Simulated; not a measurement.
**Si: scans of the energy surface**

This session takes Si and sets out to compute the harmonic modes and trace the energy along mode 1.

Method: DFT LDA, scalar-relativistic, plane waves, PAW.

1 further run of the same task is left out (set aside as unsound or not needed). Runs told in other sessions of the task aren't counted.

**1. The structure to begin with**

It takes space group Fmmm (No. 69, orthorhombic). The conventional cell has a = 4.869 Å, b = 5.328 Å, c = 9.104 Å, α = 90.00°, β = 90.00°, γ = 90.00°. Around Si (site symmetry m2m) lie 8 Si at 2.44 to 2.88 Å. Si (site symmetry mm2) has 8 Si at 2.47 to 2.78 Å in its first shell of neighbours.

As a file:

```
CELL_PARAMETERS angstrom
4.55214 -2.43471 0.00000
4.55214 2.43471 0.00000
0.00000 0.00000 5.32765
ATOMIC_POSITIONS crystal
Si 0.50000 0.50000 0.77051
Si 0.50000 0.50000 0.22949
Si 0.00000 0.00000 0.27051
Si 0.00000 0.00000 0.72949
Si 0.72622 0.72622 0.50000
Si 0.22622 0.22622 0.00000
Si 0.27378 0.27378 0.50000
Si 0.77378 0.77378 0.00000
```

It goes back to an entry of the Materials Project, which need not be the stable form.

It is the result of an earlier relaxation at this level (volume 14.76 Å³/atom; gap on the mesh: none (metal)).

**2. Zero of the scan**

File input.yaml:

```yaml
crystal:
  lattice:
    - [4.5521371177, -2.4347064048, 0.0]
    - [4.5521371177, 2.4347064048, 0.0]
    - [0.0, 0.0, 5.3276483681]
  atoms:
    - { symbol: Si, position: [0.5000003151, 0.4999996849, 0.77050631] }
    - { symbol: Si, position: [0.4999996849, 0.5000003151, 0.22949369] }
    - { symbol: Si, position: [0.9999996849, 3.151e-07, 0.27050631] }
    - { symbol: Si, position: [3.151e-07, 0.9999996849, 0.72949369] }
    - { symbol: Si, position: [0.7262158274, 0.7262158274, 0.5] }
    - { symbol: Si, position: [0.2262158274, 0.2262158274, 0.0] }
    - { symbol: Si, position: [0.2737841726, 0.2737841726, 0.5] }
    - { symbol: Si, position: [0.7737841726, 0.7737841726, 0.0] }
basis:
  ecutwfc: 420
kpoints:
  mp_grid: { grid: [10, 10, 8] }
hamiltonian:
  xc: lda
scf:
  occupations: { method: gaussian, width: 0.15 }
output:
  forces: true
  stress: true
  eigenvalues: true
  write_density: true
  write_potential: true
  elf: true
  volumetric_format: npy
```

Command:

```sh
$ dft run input.yaml --threads 2 --pin off --max-ram 5120MiB --backend cpu --events-out ev --progress --plain --runs-dir out
```

Standard output, cut to the lines that bear on the results:

```text
Warning: the atoms were moved onto the symmetric positions of the space group found under crystal.symmetry.tolerance 1.0e-5 (fractional; no operation is sought that the atoms, as they stand in a round, miss by more than twice it, and no atom is moved by as much as it), and the run uses [...]
Warning: RAYON_NUM_THREADS=2 ignored (pool sized by the plan → 2); use --threads N
[...]
Pseudopotentials: kind: paw
Pseudopotential: Si, paw, valence charge 4, recommended cutoff 420 eV (normal), Si.paw
Functional definition: SPW92
[...]
Crystal: 8 atoms, lattice volume = 118.094 Å³
Basis set: ecut = 420 eV, 2323 PW (Γ)
Bands: 24, of which v1, the nominal top of the filled ones, is band 16 counted from 1 (15 counted from 0)
Symmetry: 16 space group operations
Space group: Fmmm (ITA 69), of the structure as read, at distance tolerance 4.9e-5 Å
k-points: 155 of 800
[...]
SCF iter   1: F=—  HF=-4867.489932 eV  |F-HF|=—  |Δ(HF+E_count)|=         —  Δρ=5.02e-3  dr2=2.65e-2  ethr=1.77e-3  ⟨swp⟩=8.3  Hψ=22535  notcnv=0
[...]
SCF iter   6: F=-4867.478870 eV  HF=-4867.478870 eV  |F-HF|=4.57e-10  |Δ(HF+E_count)|=   8.66e-9  Δρ=9.50e-7  dr2=1.00e-9  ethr=2.84e-10  ⟨swp⟩=10.7  Hψ=26548  notcnv=0
[...]
SCF converged after 6 iterations
Free energy (F): -4867.478870 eV
[...]
E sigma→0 (E₀):  -4867.464511 eV
Entropy (-TS):   -0.028718 eV (-3.590 meV/atom)
Fermi energy:    9.928837 eV
[...]
--- Forces (eV/Å), atoms counted from 1 ---
  atom   1  Si     0.00000000    -0.00000000     0.01074721
  atom   2  Si     0.00000000     0.00000000    -0.01074721
  atom   3  Si     0.00000000    -0.00000000     0.01074721
  atom   4  Si     0.00000000     0.00000000    -0.01074721
  atom   5  Si    -0.00022678    -0.00000000     0.00000000
  atom   6  Si    -0.00022678    -0.00000000     0.00000000
  atom   7  Si     0.00022678     0.00000000    -0.00000000
  atom   8  Si     0.00022678     0.00000000    -0.00000000
[...]
--- Stress (GPa, compression-positive) ---
        0.136487       0.000000       0.000000
        0.000000      -0.051672       0.000000
        0.000000       0.000000      -0.299697
  P = ⅓ Tr σ = -0.0716 GPa (-0.716 kbar)
--- Band table (eV; the first three rows and the last of 155) ---
  k-point 0: bands = ["-4.0823", "0.8887", "0.8982", "2.3373", "2.6332", "2.8459", "3.1673", "4.3356", "4.5830", "7.0806", "7.1498", "7.3688", "7.4479", "7.6634", "7.8510", "7.9051", "7.9486", "8.1117", "8.1956", "11.1886", "11.5729", "14.6386", "15.4500", "16.0114"]
[...]
```

It took 11 s on 2 threads of Oxide Virtual Turin-like (Zen 5), shared host; peak memory 0.64 GiB.

Axes a, b and c in the maps are those of this run's conventional cell (a, b, c = 4.869, 5.328, 9.104 Å).

Density in a lattice plane of the grid's cell (edges 5.33 and 9.10 Å, at 0.000 of the third edge), which holds Si.

Ten even steps from '0' (0.06 e/Å³) to '9' (0.49 e/Å³):
```
45864687864685
67887644467887
88864455544688
14754676764574
04755740475574
67645741475467
55446888886445
44678876788764
78646854586468
99501653561059
78646854586468
44678876788764
55446888886445
67645741475467
04755740475574
14754676764574
88864455544688
67887644467887
45864687864685
35610599950165
```
Columns run along the first of these edges and rows up along the second, over one cell in 14 and 20 even steps from the bottom left corner. Atoms in the plane (fractional): Si at (0.77, 0.50), Si at (0.23, 0.50), Si at (0.27, 0.00), Si at (0.73, 0.00), Si at (0.50, 0.27), Si at (0.00, 0.77), Si at (0.50, 0.73), Si at (0.00, 0.23).

ELF in the same plane.

Ten even steps from '0' (0.34) to '9' (0.87):
```
14620377730264
67885433345887
57863344433687
00654553554560
20555501055550
35545600065455
44336875786334
33458876788543
77302641462037
99130230320319
77302641462037
33458876788543
44336875786334
35545600065455
20555501055550
00654553554560
57863344433687
67885433345887
14620377730264
03203199913023
```
Columns run along the first of these edges and rows up along the second, over one cell in 14 and 20 even steps from the bottom left corner. Atoms in the plane (fractional): Si at (0.77, 0.50), Si at (0.23, 0.50), Si at (0.27, 0.00), Si at (0.73, 0.00), Si at (0.50, 0.27), Si at (0.00, 0.77), Si at (0.50, 0.73), Si at (0.00, 0.23).

Both are smooth fields of the valence electrons: close to the nuclei they are not physical.

Maxima of ELF outside the ion cores: 0.89 on the Si–Si line, 1.0 Å from Si.

The reference gives a free energy of -4867.4789 eV, pressure -0.07 GPa, largest force 0.011 eV/Å and gap on the mesh none (metal).

**3. Normal modes**

File input.yaml:

```yaml
crystal:
  lattice:
    - [4.5521371177, -2.4347064048, 0.0]
    - [4.5521371177, 2.4347064048, 0.0]
    - [0.0, 0.0, 5.3276483681]
  atoms:
    - { symbol: Si, position: [0.5, 0.5, 0.77050631] }
    - { symbol: Si, position: [0.5, 0.5, 0.22949369] }
    - { symbol: Si, position: [1.0, 0.0, 0.27050631] }
    - { symbol: Si, position: [0.0, 1.0, 0.72949369] }
    - { symbol: Si, position: [0.7262158274, 0.7262158274, 0.5] }
    - { symbol: Si, position: [0.2262158274, 0.2262158274, 0.0] }
    - { symbol: Si, position: [0.2737841726, 0.2737841726, 0.5] }
    - { symbol: Si, position: [0.7737841726, 0.7737841726, 0.0] }
basis:
  ecutwfc: 420
kpoints:
  mp_grid: { grid: [10, 10, 8] }
hamiltonian:
  xc: lda
scf:
  occupations: { method: gaussian, width: 0.15 }
output:
  eigenvalues: true
phonons:
  method: fd
  supercell: [1, 1, 1]
  amplitude: 0.02
  eigenvectors: true
  dielectric: false
```

Command:

```sh
$ dft run input.yaml --threads 2 --pin off --max-ram 5120MiB --backend cpu --events-out ev --progress --plain --runs-dir out
```

Standard output, cut to the lines that bear on the results:

```text
Warning: RAYON_NUM_THREADS=2 ignored (pool sized by the plan → 2); use --threads N
[...]
[... 3 set-up lines as earlier in the session ...]
[...]
Crystal: 8 atoms, lattice volume = 118.094 Å³
Basis set: ecut = 420 eV, 2323 PW (Γ)
Bands: 24, of which v1, the nominal top of the filled ones, is band 16 counted from 1 (15 counted from 0)
[... 1 set-up line as earlier in the session ...]
k-points: 155 of 800
[...]
SCF iter   1: F=—  HF=-4867.489932 eV  |F-HF|=—  |Δ(HF+E_count)|=         —  Δρ=5.02e-3  dr2=2.65e-2  ethr=1.77e-3  ⟨swp⟩=8.3  Hψ=22535  notcnv=0
[...]
Symmetry: 2 space group operations
[...]
SCF iter   6: F=-4867.477858 eV  HF=-4867.477858 eV  |F-HF|=1.64e-11  |Δ(HF+E_count)|=  1.18e-10  Δρ=1.22e-7  dr2=3.03e-11  ethr=1.00e-12  ⟨swp⟩=4.2  Hψ=31247  notcnv=0
[...]
SCF converged after 7 iterations
Free energy (F): -4867.478870 eV
[...]
  atom   7  Si     0.00021983     0.00000000    -0.00000000
  atom   8  Si     0.00021983     0.00000000    -0.00000000
[...]
--- Band table (eV; the first three rows and the last of 155) ---
[... band rows left out ...]
[...]
--- Phonons: 6 displaced members + reference (amplitude 0.02 Å, Σ member SCF iterations 32) ---
  symmetry images taken by strict's conditions (phonons.symmetry_images: auto; settled by no image being taken that strict refuses)
  ASR residual: 7.795e-4 → 0.000e0 eV/Å²; symmetrization residual: 8.572e-4 eV/Å²
  largest component of a force at the reference: 1.1e-2 eV/Å
  ASR residual per site (eV/Å²): 2.18e-4 2.18e-4 2.18e-4 2.18e-4 7.80e-4 7.80e-4 7.80e-4 7.80e-4
  Γ frequencies (cm⁻¹): -80.21 0.00 0.00 0.00 103.67 139.57 143.44 144.91 146.00 151.30 152.52 171.82 229.57 231.31 254.27 256.21 270.38 315.45 316.74 342.05 354.59 356.99 361.89 375.44
  density of states and harmonic sums: on the 14×14×12 q-mesh, interpolated from the force constants of a 1×1×1 supercell (no non-analytic term)
  largest difference from the sums on the solved wave vectors: F 6.19e-1 eV, S 9.08e-4 and C_V 2.88e-4 eV/K
[...]
```

Run time: 2.8 min. Hardware: 2 threads of Oxide Virtual Turin-like (Zen 5), shared host; peak memory 1.3 GiB.

The modes, lowest first (cm⁻¹, without the LO–TO term): 1: 80i, 2: 0, 3: 0, 4: 0, 5: 104, 6: 140, 7: 143, 8: 145, 9: 146, 10: 151, 11: 153, 12: 172, 13: 230, 14: 231, 15: 254, 16: 256, 17: 270, 18: 315, 19: 317, 20: 342, 21: 355, 22: 357, 23: 362, 24: 375. Three modes near zero are the rigid translations.

**4. Setting up freezing in a mode**

Mode 1 of the phonon run on this cell, counted from the lowest, is frozen in: each atom moves by x times its row below, so x is the largest displacement.

```
atom      ux     uy      uz
 Si1   1.000  0.000   0.000
 Si2  -1.000  0.000   0.000
 Si3   1.000  0.000   0.000
 Si4  -1.000  0.000   0.000
 Si5   0.000  0.000  -0.786
 Si6   0.000  0.000  -0.786
 Si7   0.000  0.000   0.786
 Si8   0.000  0.000   0.786
```

**5. At x = -0.260 Å**

File input.yaml:

```yaml
crystal:
  lattice:
    - [4.5521371177, -2.4347064048, 0.0]
    - [4.5521371177, 2.4347064048, 0.0]
    - [0.0, 0.0, 5.3276483681]
  atoms:
    - { symbol: Si, position: [0.471441985, 0.471441985, 0.77050631] }
    - { symbol: Si, position: [0.528558015, 0.528558015, 0.22949369] }
    - { symbol: Si, position: [0.971441985, -0.028558015, 0.27050631] }
    - { symbol: Si, position: [0.028558015, 1.028558015, 0.72949369] }
    - { symbol: Si, position: [0.7262158274, 0.7262158274, 0.5383653569] }
    - { symbol: Si, position: [0.2262158274, 0.2262158274, 0.0383653569] }
    - { symbol: Si, position: [0.2737841726, 0.2737841726, 0.4616346431] }
    - { symbol: Si, position: [0.7737841726, 0.7737841726, -0.0383653569] }
basis:
  ecutwfc: 420
kpoints:
  mp_grid: { grid: [10, 10, 8] }
hamiltonian:
  xc: lda
scf:
  occupations: { method: gaussian, width: 0.15 }
output:
  forces: true
  stress: true
  eigenvalues: true
```

Command:

```sh
$ dft run input.yaml --threads 2 --pin off --max-ram 5120MiB --backend cpu --events-out ev --progress --plain --runs-dir out
```

Standard output, cut to the lines that bear on the results:

```text
Warning: RAYON_NUM_THREADS=2 ignored (pool sized by the plan → 2); use --threads N
[...]
[... 3 set-up lines as earlier in the session ...]
[...]
Crystal: 8 atoms, lattice volume = 118.094 Å³
Basis set: ecut = 420 eV, 2323 PW (Γ)
Bands: 24, of which v1, the nominal top of the filled ones, is band 16 counted from 1 (15 counted from 0)
Symmetry: 8 space group operations
Space group: C2/m (ITA 12), of the structure as read, at distance tolerance 4.9e-5 Å
k-points: 227 of 800
[...]
SCF iter   1: F=—  HF=-4867.360722 eV  |F-HF|=—  |Δ(HF+E_count)|=         —  Δρ=4.95e-3  dr2=2.43e-2  ethr=1.77e-3  ⟨swp⟩=8.4  Hψ=33238  notcnv=0
[...]
SCF iter   6: F=-4867.351189 eV  HF=-4867.351189 eV  |F-HF|=3.43e-10  |Δ(HF+E_count)|=   1.17e-8  Δρ=9.63e-7  dr2=1.00e-9  ethr=2.32e-10  ⟨swp⟩=6.8  Hψ=26035  notcnv=0
[...]
SCF converged after 6 iterations
Free energy (F): -4867.351189 eV
[...]
E sigma→0 (E₀):  -4867.337281 eV
Entropy (-TS):   -0.027814 eV (-3.477 meV/atom)
Fermi energy:    9.910511 eV
[...]
--- Forces (eV/Å), atoms counted from 1 ---
  atom   1  Si     0.02113174    -0.00000000     0.14503401
  atom   2  Si    -0.02113174     0.00000000    -0.14503401
  atom   3  Si     0.02113174    -0.00000000     0.14503401
  atom   4  Si    -0.02113174     0.00000000    -0.14503401
  atom   5  Si     0.00730843     0.00000000    -0.94273448
  atom   6  Si     0.00730843     0.00000000    -0.94273448
  atom   7  Si    -0.00730843    -0.00000000     0.94273448
  atom   8  Si    -0.00730843    -0.00000000     0.94273448
[...]
--- Stress (GPa, compression-positive) ---
        1.621798      -0.000000       2.842132
       -0.000000      -3.355673      -0.000000
        2.842132      -0.000000       4.981815
  P = ⅓ Tr σ = 1.0826 GPa (10.826 kbar)
--- Band table (eV; the first three rows and the last of 227) ---
[... band rows left out ...]
[...]
```

Run time: 15 s. Hardware: 2 threads of Oxide Virtual Turin-like (Zen 5), shared host; peak memory 0.75 GiB.

**6. x = 0.195 Å**

File input.yaml:

```yaml
crystal:
  lattice:
    - [4.5521371177, -2.4347064048, 0.0]
    - [4.5521371177, 2.4347064048, 0.0]
    - [0.0, 0.0, 5.3276483681]
  atoms:
    - { symbol: Si, position: [0.5214185112, 0.5214185112, 0.77050631] }
    - { symbol: Si, position: [0.4785814888, 0.4785814888, 0.22949369] }
    - { symbol: Si, position: [1.0214185112, 0.0214185112, 0.27050631] }
    - { symbol: Si, position: [-0.0214185112, 0.9785814888, 0.72949369] }
    - { symbol: Si, position: [0.7262158274, 0.7262158274, 0.4712259823] }
    - { symbol: Si, position: [0.2262158274, 0.2262158274, -0.0287740177] }
    - { symbol: Si, position: [0.2737841726, 0.2737841726, 0.5287740177] }
    - { symbol: Si, position: [0.7737841726, 0.7737841726, 0.0287740177] }
basis:
  ecutwfc: 420
kpoints:
  mp_grid: { grid: [10, 10, 8] }
hamiltonian:
  xc: lda
scf:
  occupations: { method: gaussian, width: 0.15 }
output:
  forces: true
  stress: true
  eigenvalues: true
```

Command:

```sh
$ dft run input.yaml --threads 2 --pin off --max-ram 5120MiB --backend cpu --events-out ev --progress --plain --runs-dir out
```

Standard output, cut to the lines that bear on the results:

```text
Warning: RAYON_NUM_THREADS=2 ignored (pool sized by the plan → 2); use --threads N
[...]
[... 3 set-up lines as earlier in the session ...]
[...]
Crystal: 8 atoms, lattice volume = 118.094 Å³
Basis set: ecut = 420 eV, 2323 PW (Γ)
Bands: 24, of which v1, the nominal top of the filled ones, is band 16 counted from 1 (15 counted from 0)
[... 2 set-up lines as earlier in the session ...]
k-points: 227 of 800
[...]
SCF iter   1: F=—  HF=-4867.481844 eV  |F-HF|=—  |Δ(HF+E_count)|=         —  Δρ=4.93e-3  dr2=2.42e-2  ethr=1.77e-3  ⟨swp⟩=8.5  Hψ=33168  notcnv=0
[...]
SCF iter   6: F=-4867.472012 eV  HF=-4867.472012 eV  |F-HF|=3.31e-10  |Δ(HF+E_count)|=   7.90e-9  Δρ=8.12e-7  dr2=7.01e-10  ethr=2.46e-10  ⟨swp⟩=6.8  Hψ=26090  notcnv=0
[...]
SCF converged after 6 iterations
Free energy (F): -4867.472012 eV
[...]
E sigma→0 (E₀):  -4867.457902 eV
Entropy (-TS):   -0.028221 eV (-3.528 meV/atom)
Fermi energy:    9.905977 eV
[...]
--- Forces (eV/Å), atoms counted from 1 ---
  atom   1  Si     0.04368723     0.00000000     0.09805900
  atom   2  Si    -0.04368723    -0.00000000    -0.09805900
  atom   3  Si     0.04368723     0.00000000     0.09805900
  atom   4  Si    -0.04368723    -0.00000000    -0.09805900
  atom   5  Si     0.05992791    -0.00000000     0.34756907
  atom   6  Si     0.05992791    -0.00000000     0.34756907
  atom   7  Si    -0.05992791     0.00000000    -0.34756907
  atom   8  Si    -0.05992791     0.00000000    -0.34756907
[...]
--- Stress (GPa, compression-positive) ---
        1.160587       0.000000      -1.713299
        0.000000      -2.177701       0.000000
       -1.713299       0.000000       2.271136
  P = ⅓ Tr σ = 0.4180 GPa (4.180 kbar)
--- Band table (eV; the first three rows and the last of 227) ---
[... band rows left out ...]
[...]
```

It took 15 s on 2 threads of Oxide Virtual Turin-like (Zen 5), shared host; peak memory 0.76 GiB.

**7. At x = -0.130 Å**

File input.yaml:

```yaml
crystal:
  lattice:
    - [4.5521371177, -2.4347064048, 0.0]
    - [4.5521371177, 2.4347064048, 0.0]
    - [0.0, 0.0, 5.3276483681]
  atoms:
    - { symbol: Si, position: [0.4857209925, 0.4857209925, 0.77050631] }
    - { symbol: Si, position: [0.5142790075, 0.5142790075, 0.22949369] }
    - { symbol: Si, position: [0.9857209925, -0.0142790075, 0.27050631] }
    - { symbol: Si, position: [0.0142790075, 1.0142790075, 0.72949369] }
    - { symbol: Si, position: [0.7262158274, 0.7262158274, 0.5191826785] }
    - { symbol: Si, position: [0.2262158274, 0.2262158274, 0.0191826785] }
    - { symbol: Si, position: [0.2737841726, 0.2737841726, 0.4808173215] }
    - { symbol: Si, position: [0.7737841726, 0.7737841726, -0.0191826785] }
basis:
  ecutwfc: 420
kpoints:
  mp_grid: { grid: [10, 10, 8] }
hamiltonian:
  xc: lda
scf:
  occupations: { method: gaussian, width: 0.15 }
output:
  forces: true
  stress: true
  eigenvalues: true
```

Command:

```sh
$ dft run input.yaml --threads 2 --pin off --max-ram 5120MiB --backend cpu --events-out ev --progress --plain --runs-dir out
```

Standard output, cut to the lines that bear on the results:

```text
Warning: RAYON_NUM_THREADS=2 ignored (pool sized by the plan → 2); use --threads N
[...]
[... 3 set-up lines as earlier in the session ...]
[...]
Crystal: 8 atoms, lattice volume = 118.094 Å³
Basis set: ecut = 420 eV, 2323 PW (Γ)
Bands: 24, of which v1, the nominal top of the filled ones, is band 16 counted from 1 (15 counted from 0)
[... 2 set-up lines as earlier in the session ...]
k-points: 227 of 800
[...]
SCF iter   1: F=—  HF=-4867.507054 eV  |F-HF|=—  |Δ(HF+E_count)|=         —  Δρ=4.95e-3  dr2=2.49e-2  ethr=1.77e-3  ⟨swp⟩=8.4  Hψ=33175  notcnv=0
[...]
SCF iter   6: F=-4867.496764 eV  HF=-4867.496764 eV  |F-HF|=3.60e-10  |Δ(HF+E_count)|=   7.06e-9  Δρ=8.40e-7  dr2=7.65e-10  ethr=2.46e-10  ⟨swp⟩=6.8  Hψ=26333  notcnv=0
[...]
SCF converged after 6 iterations
Free energy (F): -4867.496764 eV
[...]
E sigma→0 (E₀):  -4867.482992 eV
Entropy (-TS):   -0.027543 eV (-3.443 meV/atom)
Fermi energy:    9.911817 eV
[...]
--- Forces (eV/Å), atoms counted from 1 ---
  atom   1  Si    -0.05494450    -0.00000000     0.05483157
  atom   2  Si     0.05494450     0.00000000    -0.05483157
  atom   3  Si    -0.05494450    -0.00000000     0.05483157
  atom   4  Si     0.05494450     0.00000000    -0.05483157
  atom   5  Si     0.04476986    -0.00000000    -0.06856091
  atom   6  Si     0.04476986    -0.00000000    -0.06856091
  atom   7  Si    -0.04476986     0.00000000     0.06856091
  atom   8  Si    -0.04476986     0.00000000     0.06856091
[...]
--- Stress (GPa, compression-positive) ---
        0.665985      -0.000000       1.005052
       -0.000000      -1.140528      -0.000000
        1.005052      -0.000000       0.692902
  P = ⅓ Tr σ = 0.0728 GPa (0.728 kbar)
--- Band table (eV; the first three rows and the last of 227) ---
[... band rows left out ...]
[...]
```

Run time: 15 s. Hardware: 2 threads of Oxide Virtual Turin-like (Zen 5), shared host; peak memory 0.76 GiB.

**8. Point x = 0.065 Å**

File input.yaml:

```yaml
crystal:
  lattice:
    - [4.5521371177, -2.4347064048, 0.0]
    - [4.5521371177, 2.4347064048, 0.0]
    - [0.0, 0.0, 5.3276483681]
  atoms:
    - { symbol: Si, position: [0.5071395037, 0.5071395037, 0.77050631] }
    - { symbol: Si, position: [0.4928604963, 0.4928604963, 0.22949369] }
    - { symbol: Si, position: [1.0071395037, 0.0071395037, 0.27050631] }
    - { symbol: Si, position: [-0.0071395037, 0.9928604963, 0.72949369] }
    - { symbol: Si, position: [0.7262158274, 0.7262158274, 0.4904086608] }
    - { symbol: Si, position: [0.2262158274, 0.2262158274, -0.0095913392] }
    - { symbol: Si, position: [0.2737841726, 0.2737841726, 0.5095913392] }
    - { symbol: Si, position: [0.7737841726, 0.7737841726, 0.0095913392] }
basis:
  ecutwfc: 420
kpoints:
  mp_grid: { grid: [10, 10, 8] }
hamiltonian:
  xc: lda
scf:
  occupations: { method: gaussian, width: 0.15 }
output:
  forces: true
  stress: true
  eigenvalues: true
```

Command:

```sh
$ dft run input.yaml --threads 2 --pin off --max-ram 5120MiB --backend cpu --events-out ev --progress --plain --runs-dir out
```

Standard output, cut to the lines that bear on the results:

```text
[...]
SCF converged after 6 iterations
Free energy (F): -4867.486801 eV
[...]
E sigma→0 (E₀):  -4867.472774 eV
Entropy (-TS):   -0.028053 eV (-3.507 meV/atom)
Fermi energy:    9.922582 eV
[...]
--- Forces (eV/Å), atoms counted from 1 ---
  atom   1  Si     0.03873644     0.00000000     0.02280038
  atom   2  Si    -0.03873644    -0.00000000    -0.02280038
  atom   3  Si     0.03873644     0.00000000     0.02280038
  atom   4  Si    -0.03873644    -0.00000000    -0.02280038
  atom   5  Si     0.01616611    -0.00000000    -0.01666899
  atom   6  Si     0.01616611    -0.00000000    -0.01666899
  atom   7  Si    -0.01616611     0.00000000     0.01666899
  atom   8  Si    -0.01616611     0.00000000     0.01666899
[...]
--- Stress (GPa, compression-positive) ---
        0.255655      -0.000000      -0.508501
       -0.000000      -0.358617      -0.000000
       -0.508501      -0.000000      -0.069635
  P = ⅓ Tr σ = -0.0575 GPa (-0.575 kbar)
--- Band table (eV; the first three rows and the last of 227) ---
  k-point 0: bands = ["-4.0823", "0.8928", "0.8936", "2.3361", "2.6419", "2.8304", "3.1634", "4.3483", "4.5764", "7.0911", "7.1667", "7.3491", "7.4263", "7.6744", "7.8638", "7.9083", "7.9476", "8.1085", "8.1851", "11.1890", "11.5468", "14.6629", "15.4938", "15.9993"]
[...]
```

Run time: 13 s. Hardware: 2 threads of Oxide Virtual Turin-like (Zen 5), shared host; peak memory 0.76 GiB.

(Continued in part 2 of 2.)
